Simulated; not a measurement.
# ZrGeSe: element swaps in one structure, part 3 of 3

What happens to the structure of ZrGeSe under Se → As, Zr → Nb? Each swap replaces an element on all its sites; cell and atoms are relaxed again.

DFT r2SCAN, scalar-relativistic, plane waves, PAW. The steps go on from the part before.

**5. Full relaxation (NbGeAs)**

input.yaml

```yaml
crystal:
  lattice:
    - [3.5880728689, 0.0, 0.0]
    - [0.0, 3.5880728689, 0.0]
    - [0.0, 0.0, 7.9385553132]
  atoms:
    - { symbol: Nb, position: [0.0, 0.5, 0.2616770516] }
    - { symbol: Nb, position: [0.5, 0.0, 0.7383229484] }
    - { symbol: Ge, position: [0.0, 0.0, 0.0] }
    - { symbol: Ge, position: [0.5, 0.5, 0.0] }
    - { symbol: As, position: [0.0, 0.5, 0.6099458093] }
    - { symbol: As, position: [0.5, 0.0, 0.3900541907] }
basis:
  ecutwfc: 500
kpoints:
  mp_grid: { grid: [10, 10, 6] }
hamiltonian:
  xc: r2scan
scf:
  occupations: { method: gaussian, width: 0.1 }
output:
  forces: true
  stress: true
  eigenvalues: true
relax:
  adjacent_minimum: "off"
  f_tol: 0.01
  max_steps: 60
  cell: { stress_tol: 0.1 }
```

Command:

```bash
dft run input.yaml --threads 1 --pin off --max-ram 2560MiB --backend cpu --events-out ev --progress --plain --runs-dir out
```

Log:

```text
Warning: RAYON_NUM_THREADS=1 ignored (pool sized by the plan → 1); use --threads N
Engine: dft, aarch64-unknown-linux-gnu
Pseudopotentials: kind: paw
Pseudopotential: Nb, paw, valence charge 13, recommended cutoff 500 eV (meta_gga), Nb.paw
Pseudopotential: Ge, paw, valence charge 14, recommended cutoff 500 eV (meta_gga), Ge.paw
Pseudopotential: As, paw, valence charge 15, recommended cutoff 500 eV (meta_gga), As.paw
Functional definition: r2SCAN
  parameter k0 = 0.174
  parameter k1 = 0.065
  parameter a1 = 4.9479
  exchange = r2scan_x(k0 = k0, k1 = k1, a1 = a1)
  correlation = r2scan_c
Crystal: 6 atoms, lattice volume = 102.203 Å³
Basis set: ecut = 500 eV, 2637 PW (Γ), exchange–correlation on 108×108×240 points (64 copies of the dense FFT grid, shifted against one another)
Bands: 51, of which v1, the nominal top of the filled ones, is band 42 counted from 1 (41 counted from 0)
Symmetry: 16 space group operations
Space group: P4/nmm (ITA 129), of the structure as read, at distance tolerance 4.7e-5 Å
k-points: 84 of 600
Non-local potential: Nb, projectors of the file, l = 0: 3, l = 1: 2, l = 2: 2, l = 3: 1
Non-local potential: Ge, projectors of the file, l = 0: 2, l = 1: 2, l = 2: 3, l = 3: 1
Non-local potential: As, projectors of the file, l = 0: 2, l = 1: 2, l = 2: 3, l = 3: 1
PAW form: soft (Blöchl's): semilocal exchange-correlation on the pseudo side does not see the compensation charge
PAW frozen core: Nb, regenerated for the run's functional (the file was generated under x = pbe(κ = 0.804, μ = 0.2195149727645171), c = pbe(β = 0.06672455060314922))
PAW frozen core: Ge, regenerated for the run's functional (the file was generated under x = pbe(κ = 0.804, μ = 0.2195149727645171), c = pbe(β = 0.06672455060314922))
PAW frozen core: As, regenerated for the run's functional (the file was generated under x = pbe(κ = 0.804, μ = 0.2195149727645171), c = pbe(β = 0.06672455060314922))
PAW one-centre angular grid: Nb, 590 points (default); XC on 160 Gauss nodes
PAW one-centre angular grid: Ge, 590 points (default); XC on 160 Gauss nodes
PAW one-centre angular grid: As, 590 points (default); XC on 160 Gauss nodes
Initial density: superposition of atomic densities (neutral atoms: chi_scale 0, normalization atom), corrected by the library's trained network
Initial wavefunctions: pseudopotential atomic-orbital guess
Functional: x = r2scan, c = r2scan; τ floored in thin density (d = 2e-4 eV/Å³)
SCF iter   1: F=—  HF=-27465.212754 eV  |F-HF|=—  |Δ(HF+E_count)|=         —  Δρ=1.15e-2  dr2=2.17e-1  dr2_τ=4.21e-2  ethr=1.77e-3  ⟨swp⟩=6.3  Hψ=14655  notcnv=0
preconditioner: auto → Kerker (q_TF=auto, 2.641 Å⁻¹)  [metal: Δε(μ)=0.009 eV  Ē_g=8.083 eV  σ=0.100 eV  W_gap=0.05  n_scr=38 (ndim 8)  ℏωp=19.4 eV  f_vac=0.000  D(μ)=2.09/eV (n_scr^D=16)]
SCF iter   2: F=—  HF=-27465.271955 eV  |F-HF|=—  |Δ(HF+E_count)|=   5.92e-2  Δρ=4.89e-3  dr2=1.92e-2  dr2_τ=5.18e-3  ethr=2.59e-4  ⟨swp⟩=3.0  Hψ=8880  notcnv=0  defer=192
SCF iter   3: F=—  HF=-27465.277132 eV  |F-HF|=—  |Δ(HF+E_count)|=   5.18e-3  Δρ=2.69e-3  dr2=5.81e-3  dr2_τ=1.69e-4  ethr=2.29e-5  ⟨swp⟩=2.3  Hψ=5337  notcnv=0  defer=192
SCF iter   4: F=—  HF=-27465.279179 eV  |F-HF|=—  |Δ(HF+E_count)|=   2.05e-3  Δρ=6.25e-4  dr2=5.80e-4  dr2_τ=3.06e-5  ethr=6.92e-6  ⟨swp⟩=2.0  Hψ=4956  notcnv=0  defer=192
SCF iter   5: F=—  HF=-27465.279296 eV  |F-HF|=—  |Δ(HF+E_count)|=   1.18e-4  Δρ=2.35e-4  dr2=7.32e-5  dr2_τ=1.53e-6  ethr=6.91e-7  ⟨swp⟩=2.5  Hψ=6742  notcnv=0  defer=192
SCF iter   6: F=—  HF=-27465.279325 eV  |F-HF|=—  |Δ(HF+E_count)|=   2.89e-5  Δρ=6.91e-5  dr2=5.48e-6  dr2_τ=1.22e-7  ethr=8.71e-8  ⟨swp⟩=2.0  Hψ=6100  notcnv=0  defer=192
SCF iter   7: F=—  HF=-27465.279325 eV  |F-HF|=—  |Δ(HF+E_count)|=   6.26e-7  Δρ=3.90e-5  dr2=1.47e-6  dr2_τ=4.38e-8  ethr=6.52e-9  ⟨swp⟩=2.0  Hψ=7454  notcnv=0  defer=192
SCF iter   8: F=—  HF=-27465.279326 eV  |F-HF|=—  |Δ(HF+E_count)|=   9.49e-7  Δρ=9.49e-6  dr2=2.48e-7  dr2_τ=2.09e-9  ethr=1.75e-9  ⟨swp⟩=2.0  Hψ=6114  notcnv=0  defer=192
SCF iter   9: F=-27465.279326 eV  HF=-27465.279326 eV  |F-HF|=5.82e-9  |Δ(HF+E_count)|=   3.72e-8  Δρ=2.70e-6  dr2=1.91e-8  dr2_τ=1.22e-10  ethr=1.19e-10  ⟨swp⟩=9.0  Hψ=15340  notcnv=0
SCF 1 converged in 9 iterations: F = -27465.279326 eV  dr2 = 1.91e-8
relax step   1: F+E_penalty+E_count = -27465.27932556 eV  Δ(F+E_penalty+E_count) = +0.000e0 eV  max|allowed force component| = 3.215e-2 eV/Å  Δτ_max = 0.0000 Å  P = -0.104 GPa  Ω = 102.203 Å³  (9 SCF iters, dr2 threshold 1.00e-7 eV, accepted)
Crystal: 6 atoms, lattice volume = 102.125 Å³
Initial density: handed on by an earlier stage of this run
Initial wavefunctions: those handed on with the density
iter 1 solved again at ethr=1.03e-6 eV; its pass at ethr=3.10e-3 eV (dr2=8.69e-4 eV) is discarded
SCF iter   1: F=—  HF=-27465.277404 eV  |F-HF|=—  |Δ(HF+E_count)|=         —  Δρ=6.11e-4  dr2=8.73e-4  dr2_τ=3.63e-3  ethr=1.03e-6  ⟨swp⟩=2.0  Hψ=16957  notcnv=0
preconditioner: auto → Kerker (q_TF=auto, 2.641 Å⁻¹)  [metal: Δε(μ)=0.015 eV  Ē_g=8.005 eV  σ=0.100 eV  W_gap=0.09  n_scr=38 (ndim 8)  ℏωp=19.4 eV  f_vac=0.000  D(μ)=1.96/eV (n_scr^D=8)]
SCF iter   2: F=—  HF=-27465.279518 eV  |F-HF|=—  |Δ(HF+E_count)|=   2.11e-3  Δρ=3.65e-4  dr2=3.51e-4  dr2_τ=3.17e-6  ethr=1.03e-6  ⟨swp⟩=2.0  Hψ=7817  notcnv=0
SCF iter   3: F=—  HF=-27465.279499 eV  |F-HF|=—  |Δ(HF+E_count)|=   1.86e-5  Δρ=1.09e-4  dr2=3.83e-5  dr2_τ=1.80e-6  ethr=4.18e-7  ⟨swp⟩=2.0  Hψ=4703  notcnv=0
SCF iter   4: F=—  HF=-27465.279495 eV  |F-HF|=—  |Δ(HF+E_count)|=   3.70e-6  Δρ=6.58e-5  dr2=5.20e-6  dr2_τ=1.81e-7  ethr=4.56e-8  ⟨swp⟩=2.0  Hψ=4798  notcnv=0
SCF iter   5: F=—  HF=-27465.279497 eV  |F-HF|=—  |Δ(HF+E_count)|=   1.35e-6  Δρ=2.89e-5  dr2=1.59e-6  dr2_τ=3.66e-8  ethr=6.19e-9  ⟨swp⟩=2.5  Hψ=7638  notcnv=0
SCF iter   6: F=—  HF=-27465.279497 eV  |F-HF|=—  |Δ(HF+E_count)|=   8.09e-8  Δρ=8.91e-6  dr2=1.15e-7  dr2_τ=4.76e-9  ethr=1.90e-9  ⟨swp⟩=2.0  Hψ=7642  notcnv=0
SCF iter   7: F=-27465.279497 eV  HF=-27465.279497 eV  |F-HF|=1.25e-9  |Δ(HF+E_count)|=   1.72e-8  Δρ=2.45e-6  dr2=8.34e-9  dr2_τ=8.51e-10  ethr=1.30e-10  ⟨swp⟩=4.1  Hψ=12864  notcnv=0
SCF 2 converged in 7 iterations: F = -27465.279497 eV  dr2 = 8.34e-9
relax step   2: F+E_penalty+E_count = -27465.27949685 eV  Δ(F+E_penalty+E_count) = -1.713e-4 eV  max|allowed force component| = 4.042e-2 eV/Å  Δτ_max = 0.0063 Å  P = +0.032 GPa  Ω = 102.125 Å³  energy of the carried Pulay correction = +2.976e-5 eV  (7 SCF iters, dr2 threshold 1.09e-7 eV, accepted)
Crystal: 6 atoms, lattice volume = 102.134 Å³
iter 1 solved again at ethr=3.00e-7 eV; its pass at ethr=3.10e-3 eV (dr2=2.52e-4 eV) is discarded
SCF iter   1: F=—  HF=-27465.279058 eV  |F-HF|=—  |Δ(HF+E_count)|=         —  Δρ=2.68e-4  dr2=2.48e-4  dr2_τ=1.07e-3  ethr=3.00e-7  ⟨swp⟩=2.0  Hψ=14629  notcnv=0
preconditioner: auto → Kerker (q_TF=auto, 2.641 Å⁻¹)  [metal: Δε(μ)=0.005 eV  Ē_g=8.005 eV  σ=0.100 eV  W_gap=0.03  n_scr=38 (ndim 8)  ℏωp=19.4 eV  f_vac=0.000  D(μ)=1.97/eV (n_scr^D=8)]
SCF iter   2: F=—  HF=-27465.279660 eV  |F-HF|=—  |Δ(HF+E_count)|=   6.02e-4  Δρ=1.70e-4  dr2=1.12e-4  dr2_τ=5.88e-7  ethr=2.96e-7  ⟨swp⟩=2.0  Hψ=7815  notcnv=0
SCF iter   3: F=—  HF=-27465.279651 eV  |F-HF|=—  |Δ(HF+E_count)|=   9.05e-6  Δρ=5.34e-5  dr2=9.45e-6  dr2_τ=4.67e-7  ethr=1.34e-7  ⟨swp⟩=2.0  Hψ=4729  notcnv=0
SCF iter   4: F=—  HF=-27465.279648 eV  |F-HF|=—  |Δ(HF+E_count)|=   2.86e-6  Δρ=3.73e-5  dr2=1.40e-6  dr2_τ=5.38e-8  ethr=1.13e-8  ⟨swp⟩=2.0  Hψ=4808  notcnv=0
SCF iter   5: F=—  HF=-27465.279648 eV  |F-HF|=—  |Δ(HF+E_count)|=   3.95e-7  Δρ=1.52e-5  dr2=4.60e-7  dr2_τ=1.03e-8  ethr=1.66e-9  ⟨swp⟩=2.3  Hψ=7549  notcnv=0
SCF iter   6: F=-27465.279648 eV  HF=-27465.279648 eV  |F-HF|=6.28e-9  |Δ(HF+E_count)|=   7.03e-9  Δρ=4.86e-6  dr2=3.35e-8  dr2_τ=1.56e-9  ethr=1.22e-10  ⟨swp⟩=2.2  Hψ=15834  notcnv=0
SCF 3 converged in 6 iterations: F = -27465.279648 eV  dr2 = 3.35e-8
relax step   3: F+E_penalty+E_count = -27465.27964831 eV  Δ(F+E_penalty+E_count) = -1.515e-4 eV  max|allowed force component| = 3.023e-3 eV/Å  Δτ_max = 0.0026 Å  P = +0.007 GPa  Ω = 102.134 Å³  energy of the carried Pulay correction = +2.643e-5 eV  (6 SCF iters, dr2 threshold 1.02e-7 eV, accepted)
Initial wavefunctions: pseudopotential atomic-orbital guess (no wavefunctions were taken with the density)
iter 1 solved again at ethr=7.44e-8 eV; its pass at ethr=3.10e-3 eV (dr2=6.25e-5 eV) is discarded
SCF iter   1: F=—  HF=-27465.279618 eV  |F-HF|=—  |Δ(HF+E_count)|=         —  Δρ=5.48e-6  dr2=3.58e-8  dr2_τ=8.80e-9  ethr=7.44e-8  ⟨swp⟩=3.9  Hψ=26099  notcnv=0
preconditioner: auto → Kerker (q_TF=auto, 2.641 Å⁻¹)  [metal: Δε(μ)=0.008 eV  Ē_g=8.005 eV  σ=0.100 eV  W_gap=0.05  n_scr=38 (ndim 8)  ℏωp=19.4 eV  f_vac=0.000  D(μ)=1.96/eV (n_scr^D=8)]
SCF iter   2: F=—  HF=-27465.279616 eV  |F-HF|=—  |Δ(HF+E_count)|=   1.58e-6  Δρ=3.43e-6  dr2=1.71e-8  dr2_τ=4.57e-10  ethr=4.26e-11  ⟨swp⟩=2.7  Hψ=7921  notcnv=0
SCF iter   3: F=—  HF=-27465.279616 eV  |F-HF|=—  |Δ(HF+E_count)|=   3.07e-9  Δρ=1.76e-6  dr2=6.23e-9  dr2_τ=8.27e-11  ethr=2.03e-11  ⟨swp⟩=2.0  Hψ=6913  notcnv=0
SCF iter   4: F=—  HF=-27465.279616 eV  |F-HF|=—  |Δ(HF+E_count)|=  8.88e-10  Δρ=4.78e-7  dr2=7.75e-10  dr2_τ=1.22e-11  ethr=7.42e-12  ⟨swp⟩=2.0  Hψ=7640  notcnv=0
SCF iter   5: F=-27465.279616 eV  HF=-27465.279616 eV  |F-HF|=1.27e-10  |Δ(HF+E_count)|=  1.09e-11  Δρ=1.87e-7  dr2=1.25e-10  dr2_τ=2.84e-12  ethr=1.00e-12  ⟨swp⟩=4.5  Hψ=13319  notcnv=0
SCF 4 converged in 5 iterations: F = -27465.279616 eV  dr2 = 1.25e-10
relax step   4: F+E_penalty+E_count = -27465.27961614 eV  Δ(F+E_penalty+E_count) = +3.218e-5 eV  max|allowed force component| = 2.966e-3 eV/Å  Δτ_max = 0.0000 Å  P = +0.007 GPa  Ω = 102.134 Å³  stress off target by 1.24e-2 GPa  SCF on the basis re-selected at this cell (its energy is not comparable with the rows above)  (5 SCF iters)
basis re-selected at this cell: Δ(F+E_penalty+E_count) = +3.218e-5 eV, ΔP = -0.000 GPa vs the last step (what re-selecting the basis moved, of the pressure what is left beyond the Pulay correction that the steps carried, after the strain that the cell walked since its last selection, with what the two solves' SCF thresholds leave and, on support functions, any second-order correction that the steps lacked; it is no measure of the basis error at this ecutwfc). This SCF's stress stands 1.24e-2 GPa from its target on what of the cell is left free (relax.cell.stress_tol is 1.00e-1 GPa) and its largest allowed force component is 2.97e-3 eV/Å (relax.f_tol is 1.00e-2 eV/Å): within both
SCF converged after 5 iterations
Free energy (F): -27465.279616 eV
Harris-Foulkes:  -27465.279616 eV  (|F-HF|=1.27e-10)
Internal energy: -27465.269799 eV  (E = F + TS)
E sigma→0 (E₀):  -27465.274708 eV
Entropy (-TS):   -0.009817 eV (-1.636 meV/atom)
Fermi energy:    15.556196 eV
--- Per-component energies (eV) ---
  E_band       = -706.026649
  E_kinetic    = 1219.609200
  E_local      = -8371.748973  (includes V_loc(G=0)·N_el)
  E_nonlocal   = -259.222584
  E_hartree    = 3936.142234
  E_xc         = -629.613607
  E_vxc        = -782.449276  (∫ρ·V_xc dr)
  E_paw        = -13945.944024  (= ΣΔE_a)
  E_vpaw       = -430.356202  (= ΣTr[D̂ρ^β])
  E_aug_tail   = 0.000029  (compensation charges beyond the density's cutoff)
  E_vtau       = 45.856431  (kinetic-family band-sum trace: ∫τ·v_τ [+ j·A + Jᵃ·Aᵃ] dr)
  E_ewald      = -9409.020866
  E_core_change = -5.471208  (= ΣΔE_core)
  E_smearing   = -0.009817  (= −TS)
  E_closure    = -0.000000  (closes the sum)
  Σ components = -27465.279616   (vs F -27465.279616, Δ=0.00e0)
--- Forces (eV/Å), atoms counted from 1 ---
  atom   1  Nb     0.00000000     0.00000000    -0.00296621
  atom   2  Nb     0.00000000    -0.00000000     0.00296621
  atom   3  Ge     0.00000000     0.00000000    -0.00000000
  atom   4  Ge    -0.00000000    -0.00000000     0.00000000
  atom   5  As    -0.00000000     0.00000000    -0.00183688
  atom   6  As     0.00000000    -0.00000000     0.00183688
  max |Σ_I F_I| component: 2.17e-19 eV/Å
--- Stress (GPa, compression-positive) ---
        0.012439       0.000000      -0.000000
        0.000000       0.012439       0.000000
       -0.000000       0.000000      -0.003055
  P = ⅓ Tr σ = 0.0073 GPa (0.073 kbar)
--- Band table (eV; the first three rows and the last of 84) ---
  k-point 0: bands = ["-41.6725", "-41.6717", "-20.9458", "-20.9343", "-20.9286", "-20.9282", "-20.9265", "-20.9265", "-20.9237", "-20.9121", "-20.9121", "-20.9118", "-17.0691", "-17.0298", "-17.0159", "-17.0159", "-17.0126", "-17.0126", "-10.3455", "-10.1997", "-10.0611", "-10.0193", "-10.0193", "-9.8976", "-9.8847", "-9.8847", "-9.8348", "-9.7678", "1.1065", "2.6072", "4.3096", "10.5101", "10.6728", "11.3344", "11.8029", "11.8029", "12.8909", "13.1657", "13.1657", "15.0620", "15.0620", "15.3444", "15.7854", "16.1158", "16.1527", "16.2798", "17.4703", "17.4703", "19.6518", "19.6518", "19.6830"]
  k-point 1: bands = ["-41.6725", "-41.6718", "-20.9458", "-20.9343", "-20.9286", "-20.9282", "-20.9265", "-20.9265", "-20.9237", "-20.9120", "-20.9120", "-20.9118", "-17.0669", "-17.0319", "-17.0162", "-17.0162", "-17.0123", "-17.0123", "-10.3455", "-10.1997", "-10.0611", "-10.0193", "-10.0193", "-9.8976", "-9.8847", "-9.8847", "-9.8348", "-9.7678", "1.1739", "2.4323", "4.4561", "9.9263", "11.3484", "11.3588", "11.8414", "11.8414", "12.8442", "13.0415", "13.0415", "15.2381", "15.2381", "15.4728", "15.7433", "15.8761", "16.1595", "16.2724", "17.4006", "17.4006", "19.4402", "19.5786", "19.5786"]
  k-point 2: bands = ["-41.6724", "-41.6719", "-20.9458", "-20.9343", "-20.9285", "-20.9282", "-20.9265", "-20.9265", "-20.9237", "-20.9120", "-20.9120", "-20.9118", "-17.0614", "-17.0374", "-17.0166", "-17.0166", "-17.0119", "-17.0119", "-10.3455", "-10.1997", "-10.0611", "-10.0193", "-10.0193", "-9.8976", "-9.8847", "-9.8847", "-9.8348", "-9.7678", "1.3698", "2.0642", "4.7111", "9.4576", "11.3781", "11.9378", "11.9378", "12.1216", "12.7529", "12.8040", "12.8040", "14.9726", "15.6023", "15.6023", "15.7851", "16.0633", "16.1770", "16.2541", "17.2135", "17.2135", "18.9001", "19.4444", "19.4444"]
  k-point 83: bands = ["-41.6574", "-41.6574", "-20.9431", "-20.9431", "-20.9310", "-20.9310", "-20.9200", "-20.9200", "-20.9146", "-20.9146", "-20.9130", "-20.9130", "-17.1254", "-17.1254", "-17.1235", "-17.1235", "-17.0149", "-17.0149", "-10.1837", "-10.1837", "-10.0367", "-10.0367", "-10.0182", "-10.0182", "-9.8722", "-9.8722", "-9.8297", "-9.8297", "4.3638", "4.3638", "6.6458", "6.6458", "8.6196", "8.6196", "9.6591", "9.6591", "12.7385", "12.7385", "12.7441", "12.7441", "13.0732", "13.0732", "16.9552", "16.9552", "17.6722", "17.6722", "18.6531", "18.6531", "19.2475", "19.2475", "20.7096"]
--- Relaxed structure (3 steps of the walk, 3 accepted, 1 SCFs on fresh bases) ---
  F+E_penalty+E_count = -27465.27961614 eV   max|allowed force component| = 2.966e-3 eV/Å   (the final SCF, on the basis selected at the relaxed cell)
  cell:  # Å, volume = 102.1341 Å³
    - [3.5857169383987006, 2.956040689123275e-34, -3.1407932321934797e-34]
    - [2.956040689123275e-34, 3.5857169383987006, 3.6950508614040936e-35]
    - [-7.357718209218762e-34, 8.175242454687514e-35, 7.943626643499289]
  atoms:
    - { symbol: Nb, position: [-4.355574593635105e-34, 0.5, 0.26142096598057146] }
    - { symbol: Nb, position: [0.5, 4.472990596801126e-36, 0.7385790340194286] }
    - { symbol: Ge, position: [-7.14001124014381e-34, -8.945981193602268e-36, -1.637580971817098e-34] }
    - { symbol: Ge, position: [0.5, 0.5, 2.304743589964805e-34] }
    - { symbol: As, position: [1.1579454407468936e-33, 0.5, 0.6104628250355996] }
    - { symbol: As, position: [0.5, 4.472990596801134e-36, 0.38953717496440066] }
```

It took 4.1 min on 1 thread of Arm Neoverse V1, shared host; peak memory 0.82 GiB.

The steps of the relaxation:

| step | E - E(step 1) (eV/cell) | largest force component (eV/Å) | pressure (GPa) | volume (Å³) |
| --- | --- | --- | --- | --- |
| 1 | 0.0000 | 0.0322 | -0.10 | 102.20 |
| 2 | -0.0002 | 0.0404 | 0.03 | 102.13 |
| 3 | -0.0003 | 0.0030 | 0.01 | 102.13 |
| 4 | -0.0003 | 0.0030 | 0.01 | 102.13 |

Step 1 is the start. Step 4 repeats the geometry before it on a plane-wave basis chosen anew for that cell, so its energy need not be comparable with the rows above.

|  | before | after | change |
| --- | --- | --- | --- |
| a (Å) | 3.588 | 3.586 | -0.1 % |
| b (Å) | 3.588 | 3.586 | -0.1 % |
| c (Å) | 7.939 | 7.944 | +0.1 % |
| volume (Å³/atom) | 17.03 | 17.02 | -0.1 % |
| shortest distance (Å) | 2.537 | 2.535 | -0.1 % |
| space group (0.01 Å) | P4/nmm | P4/nmm | same |

The run keeps the 16 symmetry operations of the start, so it could not have lowered the symmetry.

**6. The crystals compared**

Lengths are those of the vectors of the cell that was run:

```csv
swap,formula,volume (Å³/atom),a (Å),b (Å),c (Å),gap (eV),space group,ΔH_f (eV/atom)
none,ZrGeSe,19.30,3.719,3.719,8.375,metal,P4/nmm (129),-1.181
"Se → As, Zr → Nb",NbGeAs,17.02,3.586,3.586,7.944,metal,P4/nmm (129),-0.506
```

Lengths are those of the computed cell. ΔH_f is taken against the elements in their standard states, computed with the same functional; temperature and zero-point motion are left out.

**7. Summary of results**

This closing draws on all 3 parts.

| quantity | value |
| --- | --- |
| Se → As, Zr → Nb (NbGeAs) | 17.02 Å³/atom, gap none (metal), ΔH_f -0.51 eV/atom |

What this shows: Se → As, Zr → Nb changes the volume per atom by -11.8 %. Both are metals at this level. ZrGeSe has the lowest formation energy in this structure (-1.18 eV/atom). A negative value alone does not show stability: other structures and competing compounds were not computed.
